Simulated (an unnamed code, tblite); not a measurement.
# Trans-[VF2(H2O)4]+ (F₂H₈O₄V+): which spin state is lowest

Aim: set other spin states of trans-[VF2(H2O)4]+ (F₂H₈O₄V+) against its triplet, on many levels of theory.

Method: as each input shows; program: unnamed code, Gaussian basis.

The runs, in order: singlet, relaxed (GFN1-xTB, GFN2-xTB, PBE0-D4/def2-TZVP, PBE-D4/def2-TZVP, r2SCAN-D4/def2-TZVP, HF/def2-TZVP, ωB97M-V/def2-TZVP, LDA/def2-TZVP, B2PLYP/def2-TZVP, revPBE-D4/def2-TZVP, PBE+10HF/def2-SVP, PBE+15HF/def2-SVP, PBE+40HF/def2-SVP, HF/STO-3G, MP2/def2-TZVP); broken-symmetry singlet, at the geometry of the singlet (PBE0-D4/def2-TZVP, PBE-D4/def2-TZVP, r2SCAN-D4/def2-TZVP); the triplet's energies come from earlier runs.

## Step 1: The structure

The triplet was relaxed beforehand with PBE-D4/def2-SVP.

15 atoms, charge 1, spin multiplicity 3.

Atoms are counted from 1 here; the program's logs count them from 0.

Bond lengths: V1–F2 1.804 Å, V1–F3 1.804 Å, V1–O4 2.105 Å, V1–O7 2.105 Å, V1–O10 2.101 Å, V1–O13 2.101 Å, O4–H5 0.979 Å, O4–H6 0.979 Å, O7–H8 0.979 Å, O7–H9 0.979 Å, O10–H11 0.979 Å, O10–H12 0.979 Å, O13–H14 0.979 Å, O13–H15 0.979 Å. Angles: F2–V1–F3 180.0°, F2–V1–O4 90.1°, F2–V1–O7 90.1°, F2–V1–O10 89.9°, F2–V1–O13 89.9°, F3–V1–O4 89.9°, F3–V1–O7 89.9°, F3–V1–O10 90.1°, F3–V1–O13 90.1°, O4–V1–O7 179.8°, O4–V1–O10 91.8°, O4–V1–O13 88.2°, O7–V1–O10 88.1°, O7–V1–O13 91.8°, O10–V1–O13 179.8°, V1–O4–H5 114.3°, V1–O4–H6 114.6°, H5–O4–H6 106.7° and more.

Formally the metal is d2. No spin-orbit coupling is included. The ion is computed in the gas phase, without counter-ions or solvent.

## Step 2: Relaxing the singlet

File in.yaml:

```yaml
crystal:
  periodic: [false, false, false]
  atoms:
    - {symbol: V, position_ang: [-0.000059, -0.000063, 0.000169]}
    - {symbol: F, position_ang: [-0.004206, 0.024333, 1.803515]}
    - {symbol: F, position_ang: [0.004999, -0.023687, -1.803261]}
    - {symbol: O, position_ang: [2.105018, -0.034803, 0.001564]}
    - {symbol: H, position_ang: [2.500542, -0.469162, -0.781210]}
    - {symbol: H, position_ang: [2.504580, -0.457325, 0.788686]}
    - {symbol: O, position_ang: [-2.105121, 0.034642, -0.009229]}
    - {symbol: H, position_ang: [-2.497275, 0.449315, -0.804278]}
    - {symbol: H, position_ang: [-2.507765, 0.476942, 0.765369]}
    - {symbol: O, position_ang: [-0.033162, 2.100875, -0.024686]}
    - {symbol: H, position_ang: [0.362749, 2.528619, -0.810955]}
    - {symbol: H, position_ang: [0.352351, 2.542863, 0.758912]}
    - {symbol: O, position_ang: [0.032880, -2.100933, 0.032553]}
    - {symbol: H, position_ang: [-0.359324, -2.550361, -0.743412]}
    - {symbol: H, position_ang: [-0.356208, -2.521254, 0.826253]}
basis:
  gaussian: {orbitals: def2-SVP}
total_charge: 1
hamiltonian: {xc: pbe, dispersion: d4}
scf: {lower_state_search: "off"}
output: {orbitals: {seedname: orbitals}}
relax: {f_tol: 0.02, max_steps: 100}
```

Started as:

```console
> dft run in.yaml --threads 4 --pin off --events-out ev --progress --plain --max-ram 8704MiB
```

Log (excerpt; [...] marks lines left out):

```text
Functional definition: PBE
  name "PBE"
  cite "Perdew, Burke & Ernzerhof, Phys. Rev. Lett. 77, 3865 (1996) doi:10.1103/PhysRevLett.77.3865"
  parent pbe
[...]
1714 factors; their error is unknown
[...]
mean field -39404.54751897 eV, -1448.0904119605 hartree, gradient 1.8e-6 eV, S^2 0.000000; 0 other end points of the search recorded, 0 dependent functions left out
[...]
reference -39404.54761947 eV, -1448.0904156537 hartree; 40, 40 occupied and 115, 115 virtual orbitals, 1714 factors
relax step   1: F+E_penalty+E_count = -39404.80011829 eV  Δ(F+E_penalty+E_count) = +0.000e0 eV  max|allowed force component| = 1.305e0 eV/Å  Δτ_max = 0.0000 Å  (31 SCF iters, accepted)
[...]
relax step   9: F+E_penalty+E_count = -39404.93491453 eV  Δ(F+E_penalty+E_count) = -1.317e-3 eV  max|allowed force component| = 9.101e-2 eV/Å  Δτ_max = 0.0434 Å  (21 SCF iters, accepted)
[...]
relax step  17: F+E_penalty+E_count = -39404.94788993 eV  Δ(F+E_penalty+E_count) = +1.902e-2 eV  max|allowed force component| = 1.005e0 eV/Å  Δτ_max = 0.1971 Å  (27 SCF iters, rejected (line search))
[...]
relax step  25: F+E_penalty+E_count = -39405.03544331 eV  Δ(F+E_penalty+E_count) = -6.449e-3 eV  max|allowed force component| = 9.043e-2 eV/Å  Δτ_max = 0.0688 Å  (22 SCF iters, accepted)
[...]
Atom 0 at     0.062545    -0.048363     0.009408 Å, force    -0.004616    -0.017101     0.015137 eV/Å
Atom 1 at    -0.231436     0.057423     1.730424 Å, force    -0.000238     0.003370    -0.011379 eV/Å
Atom 2 at    -0.023879     0.061137    -1.736434 Å, force     0.000194     0.002185    -0.001929 eV/Å
Atom 3 at     2.095916    -0.268644     0.070341 Å, force     0.002214     0.001207     0.003049 eV/Å
Atom 4 at     2.789280     0.406649    -0.066253 Å, force    -0.002812     0.001025    -0.000702 eV/Å
Atom 5 at     2.494155    -1.130292    -0.168621 Å, force     0.004861     0.002161    -0.002596 eV/Å
Atom 6 at    -2.104135    -0.041520    -0.124139 Å, force     0.003164    -0.000406    -0.002727 eV/Å
Atom 7 at    -2.412732     0.402080    -0.939860 Å, force    -0.000989     0.000588    -0.003323 eV/Å
Atom 8 at    -2.510642     0.455938     0.614350 Å, force     0.000086    -0.000127     0.001993 eV/Å
Atom 9 at    -0.005894     2.119087    -0.014971 Å, force     0.004243     0.006185     0.000405 eV/Å
Atom 10 at     0.236650     2.538864    -0.863232 Å, force     0.000883    -0.000347    -0.001420 eV/Å
Atom 11 at     0.436718     2.635990     0.685728 Å, force    -0.003060    -0.001544     0.000771 eV/Å
Atom 12 at    -0.011455    -2.165930     0.075187 Å, force     0.001867     0.005718     0.010916 eV/Å
Atom 13 at    -0.855331    -2.527564    -0.268304 Å, force    -0.015171     0.001203    -0.000080 eV/Å
Atom 14 at     0.040238    -2.494856     0.996366 Å, force     0.009375    -0.004116    -0.008115 eV/Å
Dipole moment:     0.306493     0.192572     0.009173 e Å
Checks for a lower state left out: stability, starts, cluster_reference, orbital_swaps, neighbouring_geometries, increment
```

Wall time 62 s (4 threads of Arm Neoverse V2, shared host).

Step by step: (not every step is listed) (the energy doesn't fall at every step)

```
step  energy from step 1 (eV)  largest force component (eV/Å)
   1                   0.0000                          1.3052
   2                  -0.1012                          0.6413
   3                  -0.1319                          0.0863
   4                  -0.1323                          0.0156
   5                  -0.1324                          0.0157
   6                  -0.1325                          0.0048
   7                  -0.1328                          0.0270
   8                  -0.1335                          0.0601
   9                  -0.1348                          0.0910
  11                  -0.1397                          0.1906
  13                  -0.1465                          0.1480
  15                  -0.1628                          0.2004
  17                  -0.1478                          1.0050
  19                  -0.1741                          0.4314
  21                  -0.2090                          0.2052
  23                  -0.2289                          0.1801
  25                  -0.2353                          0.0904
  27                  -0.2266                          0.2601
  29                  -0.2402                          0.0426
  30                  -0.2408                          0.0258
  31                  -0.2414                          0.1668
  32                  -0.2424                          0.0589
  33                  -0.2422                          0.1410
  34                  -0.2433                          0.0171
```

The force was under the threshold of 0.02 eV/Å already at step 4, but the program went on to step 34.

Distances of close pairs at the start and the end, largest changes first:

| bond | before (Å) | after (Å) | change (Å) |
| --- | --- | --- | --- |
| V1–O10 | 2.101 | 2.169 | +0.067 |
| V1–O7 | 2.105 | 2.171 | +0.065 |
| V1–O4 | 2.105 | 2.046 | -0.059 |
| V1–F2 | 1.804 | 1.749 | -0.054 |
| V1–F3 | 1.804 | 1.751 | -0.052 |
| V1–O13 | 2.101 | 2.120 | +0.019 |
| O10–H12 | 0.979 | 0.977 | -0.002 |
| O10–H11 | 0.979 | 0.977 | -0.002 |

## Step 3: Singlet, GFN1-xTB

Tight binding, by tblite at 300 K electronic temperature and without a spin-polarisation term:

```python
tblite.interface.Calculator('GFN1-xTB', numbers, positions, charge=1, uhf=0).singlepoint()
```

Energy -935.0859 eV, HOMO -14.59 eV, LUMO -14.14 eV.

## Step 4: Singlet, GFN2-xTB

Tight binding, by tblite at 300 K electronic temperature and without a spin-polarisation term:

```python
tblite.interface.Calculator('GFN2-xTB', numbers, positions, charge=1, uhf=0).singlepoint()
```

Energy -856.8686 eV, HOMO -13.97 eV, LUMO -13.04 eV.

## Step 5: Singlet, PBE0-D4/def2-TZVP

start.molden holds the orbitals of an earlier run on this state, given as this run's starting guess.

File in.yaml:

```yaml
crystal:
  periodic: [false, false, false]
  atoms:
    - {symbol: V, position_ang: [0.062545, -0.048363, 0.009408]}
    - {symbol: F, position_ang: [-0.231436, 0.057423, 1.730424]}
    - {symbol: F, position_ang: [-0.023879, 0.061137, -1.736434]}
    - {symbol: O, position_ang: [2.095916, -0.268644, 0.070341]}
    - {symbol: H, position_ang: [2.789280, 0.406649, -0.066253]}
    - {symbol: H, position_ang: [2.494155, -1.130292, -0.168621]}
    - {symbol: O, position_ang: [-2.104135, -0.041520, -0.124139]}
    - {symbol: H, position_ang: [-2.412732, 0.402080, -0.939860]}
    - {symbol: H, position_ang: [-2.510642, 0.455938, 0.614350]}
    - {symbol: O, position_ang: [-0.005894, 2.119087, -0.014971]}
    - {symbol: H, position_ang: [0.236650, 2.538864, -0.863232]}
    - {symbol: H, position_ang: [0.436718, 2.635990, 0.685728]}
    - {symbol: O, position_ang: [-0.011455, -2.165930, 0.075187]}
    - {symbol: H, position_ang: [-0.855331, -2.527564, -0.268304]}
    - {symbol: H, position_ang: [0.040238, -2.494856, 0.996366]}
basis:
  gaussian: {orbitals: def2-TZVP, initial_orbitals: start.molden}
total_charge: 1
hamiltonian: {xc: pbe0, dispersion: d4}
scf: {omitted_lower_state_checks: [starts]}
output: {orbitals: {seedname: orbitals}}
```

Same command.

Log:

```text
Functional definition: PBE0
  name "PBE0"
  cite "Adamo & Barone, J. Chem. Phys. 110, 6158 (1999) doi:10.1063/1.478522"
  cite "Perdew, Burke & Ernzerhof, Phys. Rev. Lett. 77, 3865 (1996) doi:10.1103/PhysRevLett.77.3865"
  parent pbe
  parameter a = 0.25
  parameter kappa = 0.804
  parameter beta = 0.06672455060314922
  exchange = (1 - a)*pbe_x(kappa = kappa, mu = beta*pi^2/3) + a*exact_x
  correlation = pbe_c(beta = beta)
these checks for a lower state are left out or cut short: starts
1775 factors; their error is unknown
mean field evaluation 1: about -39417.5586 eV, gradient 2.5e2 eV
mean field evaluation 2: about -39424.9361 eV, gradient 8.8e0 eV
mean field evaluation 4: about -39425.3200 eV, gradient 6.0e-1 eV
mean field evaluation 8: about -39425.3209 eV, gradient 2.5e-5 eV
mean field -39425.32087064 eV, -1448.8538185536 hartree, gradient 2.5e-5 eV, S^2 0.000000; 0 other end points of the search recorded, 0 dependent functions left out
reference -39425.32090509 eV, -1448.8538198198 hartree; 40, 40 occupied and 239, 239 virtual orbitals, 1775 factors
Total energy: -39425.53559667 eV, -1448.8617095898 hartree
Checks for a lower state left out: starts
```

Wall time 7 s (4 threads of Arm Neoverse V2, shared host); peak memory 1 GiB.

HOMO -9.85 eV, LUMO -5.86 eV.

## Step 6: Singlet, PBE-D4/def2-TZVP

Changes to in.yaml since step 5:

```diff
@@ -21,3 +21,3 @@
 total_charge: 1
-hamiltonian: {xc: pbe0, dispersion: d4}
+hamiltonian: {xc: pbe, dispersion: d4}
 scf: {omitted_lower_state_checks: [starts]}
```

Same command.

Log:

```text
Functional definition: PBE
  name "PBE"
  cite "Perdew, Burke & Ernzerhof, Phys. Rev. Lett. 77, 3865 (1996) doi:10.1103/PhysRevLett.77.3865"
  parent pbe
  parameter kappa = 0.804
  parameter beta = 0.06672455060314922
  exchange = pbe_x(kappa = kappa, mu = beta*pi^2/3)
  correlation = pbe_c(beta = beta)
these checks for a lower state are left out or cut short: starts
1702 factors; their error is unknown
mean field evaluation 1: about -39424.8678 eV, gradient 1.5e1 eV
mean field evaluation 2: about -39425.2007 eV, gradient 5.7e-1 eV
mean field evaluation 4: about -39425.1755 eV, gradient 5.4e-1 eV
mean field evaluation 8: about -39425.1757 eV, gradient 1.9e-5 eV
mean field -39425.17574091 eV, -1448.8484851346 hartree, gradient 1.9e-5 eV, S^2 0.000000; 0 other end points of the search recorded, 0 dependent functions left out
reference -39425.17579040 eV, -1448.8484869533 hartree; 40, 40 occupied and 239, 239 virtual orbitals, 1702 factors
Total energy: -39425.42763848 eV, -1448.8577421994 hartree
Checks for a lower state left out: starts
```

Run time: 3.9 s. Hardware: 4 threads of Arm Neoverse V2, shared host.

HOMO -7.30 eV, LUMO -7.23 eV.

## Step 7: Singlet, r2SCAN-D4/def2-TZVP

Changes to in.yaml since step 6:

```diff
@@ -21,3 +21,3 @@
 total_charge: 1
-hamiltonian: {xc: pbe, dispersion: d4}
+hamiltonian: {xc: r2scan, dispersion: d4}
 scf: {omitted_lower_state_checks: [starts]}
```

Launched as before.

Log:

```text
Functional definition: r2SCAN
  name "r2SCAN"
  cite "Furness, Kaplan, Ning, Perdew & Sun, J. Phys. Chem. Lett. 11, 8208 (2020) doi:10.1021/acs.jpclett.0c02405"
  cite "Furness, Kaplan, Ning, Perdew & Sun, J. Phys. Chem. Lett. 11, 9248 (2020) doi:10.1021/acs.jpclett.0c03077"
  parent r2scan
  parameter k0 = 0.174
  parameter k1 = 0.065
  parameter a1 = 4.9479
  exchange = r2scan_x(k0 = k0, k1 = k1, a1 = a1)
  correlation = r2scan_c
these checks for a lower state are left out or cut short: starts
1702 factors; their error is unknown
mean field evaluation 1: about -39438.2262 eV, gradient 7.2e0 eV
mean field evaluation 2: about -39438.3278 eV, gradient 2.2e-1 eV
mean field evaluation 4: about -39438.3029 eV, gradient 7.2e-4 eV
mean field -39438.30288634 eV, -1449.3308988310 hartree, gradient 2.5e-5 eV, S^2 0.000000; 0 other end points of the search recorded, 0 dependent functions left out
reference -39438.30290069 eV, -1449.3308993584 hartree; 40, 40 occupied and 239, 239 virtual orbitals, 1702 factors
Total energy: -39438.37022759 eV, -1449.3333735764 hartree
Checks for a lower state left out: starts
```

It took 9 s on 4 threads of Arm Neoverse V2, shared host.

From the report: HOMO -7.72 eV, LUMO -7.11 eV.

## Step 8: Singlet, HF/def2-TZVP

Changes to in.yaml since step 7:

```diff
@@ -21,3 +21,3 @@
 total_charge: 1
-hamiltonian: {xc: r2scan, dispersion: d4}
+hamiltonian: {xc: hf}
 scf: {omitted_lower_state_checks: [starts]}
```

Launched as before.

Log:

```text
Functional definition: HF
  name "HF"
  cite "Fock, Z. Phys. 61, 126 (1930) doi:10.1007/BF01340294"
  parent pbe
  exchange = exact_x
  correlation = 0
these checks for a lower state are left out or cut short: starts
2083 factors; their error is unknown
mean field evaluation 1: about -39346.9147 eV, gradient 4.0e1 eV
mean field evaluation 2: about -39349.1016 eV, gradient 3.2e0 eV
mean field evaluation 4: about -39349.1525 eV, gradient 3.7e-4 eV
mean field evaluation 8: about -39349.6371 eV, gradient 2.4e-5 eV
mean field -39349.63705373 eV, -1446.0724895828 hartree, gradient 1.6e-5 eV, S^2 0.000000; 0 other end points of the search recorded, 0 dependent functions left out
reference -39349.63705373 eV, -1446.0724895828 hartree; 40, 40 occupied and 239, 239 virtual orbitals, 2083 factors
Total energy: -39349.63705373 eV, -1446.0724895828 hartree
Checks for a lower state left out: starts
```

It took 13 s on 4 threads of Arm Neoverse V2, shared host; peak memory 1.4 GiB.

From the report: HOMO -16.79 eV, LUMO -1.86 eV.

## Step 9: Singlet, ωB97M-V/def2-TZVP

Changes to in.yaml since step 8:

```diff
@@ -21,3 +21,3 @@
 total_charge: 1
-hamiltonian: {xc: hf}
+hamiltonian: {xc: {name: wB97M-V}}
 scf: {omitted_lower_state_checks: [starts]}
```

Launched as before.

Log (excerpt; [...] marks lines left out):

```text
Functional definition: wB97M-V
  name "wB97M-V"
  cite "Mardirossian & Head-Gordon, J. Chem. Phys. 144, 214110 (2016) doi:10.1063/1.4952647"
  cite "Becke, J. Chem. Phys. 107, 8554 (1997) doi:10.1063/1.475007"
  cite "Vydrov & Van Voorhis, J. Chem. Phys. 133, 244103 (2010) doi:10.1063/1.3521275"
  # Of w^i u^j: cxij and so on, Table III.
[...]
  gx(w, u) = 1 - cx + cx01*u + cx10*w
  gss(w, u) = css00 + css04*u^4 + css10*w + css20*w^2 + css43*w^4*u^3
  gos(w, u) = cos00 + cos10*w + (cos20 + cos21*u)*w^2 + (cos60 + cos61*u)*w^6
[...]
      + integral(e_c_pw_mod_opposite_spin*gos(b97_w_opposite, b97_u_opposite)) + vv10(b, c)
[...]
1721 factors; their error is unknown
404 factors; integrals over basis functions are off by at most 7.5e-6 eV
[...]
mean field -39439.44061264 eV, -1449.3727095014 hartree, gradient 8.8e-5 eV, S^2 0.000000; 0 other end points of the search recorded, 0 dependent functions left out
reference -39439.44066931 eV, -1449.3727115840 hartree; 40, 40 occupied and 239, 239 virtual orbitals, 1721 factors
Total energy: -39439.44066931 eV, -1449.3727115840 hartree
Checks for a lower state left out: starts
```

It took 44 s on 4 threads of Arm Neoverse V2, shared host; peak memory 1.7 GiB.

Report: HOMO -12.77 eV, LUMO -3.41 eV.

## Step 10: Singlet, LDA/def2-TZVP

Changes to in.yaml since step 9:

```diff
@@ -21,3 +21,3 @@
 total_charge: 1
-hamiltonian: {xc: {name: wB97M-V}}
+hamiltonian: {xc: lda}
 scf: {omitted_lower_state_checks: [starts]}
```

Same command.

Log:

```text
Functional definition: SPW92
  name "SPW92"
  cite "Dirac, Proc. Camb. Phil. Soc. 26, 376 (1930) doi:10.1017/S0305004100016108"
  cite "Slater, Phys. Rev. 81, 385 (1951) doi:10.1103/PhysRev.81.385"
  cite "Perdew & Wang, Phys. Rev. B 45, 13244 (1992) doi:10.1103/PhysRevB.45.13244"
  exchange = slater_x
  correlation = pw_c
these checks for a lower state are left out or cut short: starts
1702 factors; their error is unknown
mean field evaluation 1: about -39292.0949 eV, gradient 6.2e1 eV
mean field evaluation 2: about -39293.0283 eV, gradient 1.6e0 eV
mean field evaluation 4: about -39293.0228 eV, gradient 5.2e-1 eV
mean field evaluation 8: about -39293.0230 eV, gradient 1.6e-5 eV
mean field -39293.02304759 eV, -1443.9919632313 hartree, gradient 1.6e-5 eV, S^2 0.000000; 0 other end points of the search recorded, 0 dependent functions left out
reference -39293.02309330 eV, -1443.9919649110 hartree; 40, 40 occupied and 239, 239 virtual orbitals, 1702 factors
Total energy: -39293.02309330 eV, -1443.9919649110 hartree
Checks for a lower state left out: starts
```

It took 1.8 s on 4 threads of Arm Neoverse V2, shared host.

HOMO -7.37 eV, LUMO -7.54 eV. Doubts: an empty level lies below a filled one.

## Step 11: Singlet, B2PLYP/def2-TZVP

Changes to in.yaml since step 10:

```diff
@@ -21,4 +21,3 @@
 total_charge: 1
-hamiltonian: {xc: lda}
+hamiltonian: {xc: {name: B2PLYP}}
 scf: {omitted_lower_state_checks: [starts]}
-output: {orbitals: {seedname: orbitals}}
```

Launched as before.

Log (excerpt; [...] marks lines left out):

```text
Functional definition: B2PLYP
  name "B2PLYP"
  cite "Grimme, J. Chem. Phys. 124, 034108 (2006) doi:10.1063/1.2148954"
  cite "Becke, Phys. Rev. A 38, 3098 (1988) doi:10.1103/PhysRevA.38.3098"
  cite "Lee, Yang & Parr, Phys. Rev. B 37, 785 (1988) doi:10.1103/PhysRevB.37.785"
[...]
2023 factors; integrals over basis functions are off by at most 1.3e-3 eV
[...]
mean field -39414.93434217 eV, -1448.4721206729 hartree, gradient 3.5e-6 eV, S^2 0.000000; 0 other end points of the search recorded, 0 dependent functions left out; unrestricted orbitals would lower it
11 core orbitals not correlated: weight in the atoms' cores, before any rotation towards them, 1.000 or more for the frozen orbitals, at most 0.000 for the correlated occupied ones
reference -39414.93451403 eV, -1448.4721269883 hartree; 29, 29 occupied and 239, 239 virtual orbitals, 2023 factors
second order -61.97506027 eV of doubles, -0.00000000 eV of singles
Total energy: -39431.66778030 eV, -1449.0870631816 hartree
Checks for a lower state left out: starts
```

Run time: 10 s. Hardware: 4 threads of Arm Neoverse V2, shared host; peak memory 0.92 GiB.

 Doubts: restricted state is unstable towards broken spin symmetry.

## Step 12: Singlet, revPBE-D4/def2-TZVP

Changes to in.yaml since step 11:

```diff
@@ -21,3 +21,4 @@
 total_charge: 1
-hamiltonian: {xc: {name: B2PLYP}}
+hamiltonian: {xc: {name: revPBE}, dispersion: d4}
 scf: {omitted_lower_state_checks: [starts]}
+output: {orbitals: {seedname: orbitals}}
```

Same command.

Log:

```text
Functional definition: revPBE
  name "revPBE"
  cite "Zhang & Yang, Phys. Rev. Lett. 80, 890 (1998) doi:10.1103/PhysRevLett.80.890"
  cite "Perdew, Burke & Ernzerhof, Phys. Rev. Lett. 77, 3865 (1996) doi:10.1103/PhysRevLett.77.3865"
  parameter kappa = 1.245
  parameter beta = 0.06672455060314922
  exchange = pbe_x(kappa = kappa, mu = beta*pi^2/3)
  correlation = pbe_c(beta = beta)
these checks for a lower state are left out or cut short: starts
1702 factors; their error is unknown
mean field evaluation 1: about -39437.4387 eV, gradient 1.5e1 eV
mean field evaluation 2: about -39437.7188 eV, gradient 5.3e-1 eV
mean field evaluation 4: about -39437.6931 eV, gradient 5.4e-1 eV
mean field evaluation 8: about -39437.6934 eV, gradient 1.7e-5 eV
mean field -39437.69340560 eV, -1449.3085008270 hartree, gradient 1.7e-5 eV, S^2 0.000000; 0 other end points of the search recorded, 0 dependent functions left out
reference -39437.69346775 eV, -1449.3085031110 hartree; 40, 40 occupied and 239, 239 virtual orbitals, 1702 factors
Total energy: -39438.42235889 eV, -1449.3352893664 hartree
Checks for a lower state left out: starts
```

Run time: 3 s. Hardware: 4 threads of Arm Neoverse V2, shared host.

From the report: HOMO -7.24 eV, LUMO -7.12 eV.

## Step 13: Singlet, PBE+10HF/def2-SVP

Changes to in.yaml since step 12:

```diff
@@ -19,5 +19,5 @@
 basis:
-  gaussian: {orbitals: def2-TZVP, initial_orbitals: start.molden}
+  gaussian: {orbitals: def2-SVP, initial_orbitals: start.molden}
 total_charge: 1
-hamiltonian: {xc: {name: revPBE}, dispersion: d4}
+hamiltonian: {xc: {text: "exchange = 0.90*pbe_x + 0.10*exact_x\ncorrelation = pbe_c"}}
 scf: {omitted_lower_state_checks: [starts]}
```

Same command.

Log:

```text
Functional definition: unnamed
  exchange = 0.90*pbe_x + 0.10*exact_x
  correlation = pbe_c
these checks for a lower state are left out or cut short: starts
1714 factors; their error is unknown
mean field evaluation 1: about -39404.2545 eV, gradient 1.6e1 eV
mean field evaluation 2: about -39404.8401 eV, gradient 4.9e-1 eV
mean field evaluation 4: about -39404.8740 eV, gradient 9.3e-2 eV
mean field -39404.87404886 eV, -1448.1024117126 hartree, gradient 3.6e-5 eV, S^2 0.000000; 0 other end points of the search recorded, 0 dependent functions left out
reference -39404.87413631 eV, -1448.1024149264 hartree; 40, 40 occupied and 115, 115 virtual orbitals, 1714 factors
Total energy: -39404.87413631 eV, -1448.1024149264 hartree
Checks for a lower state left out: starts
```

Run time: 2.5 s. Hardware: 4 threads of Arm Neoverse V2, shared host.

Report: HOMO -8.01 eV, LUMO -6.44 eV.

(Continued in part 2 of 2.)
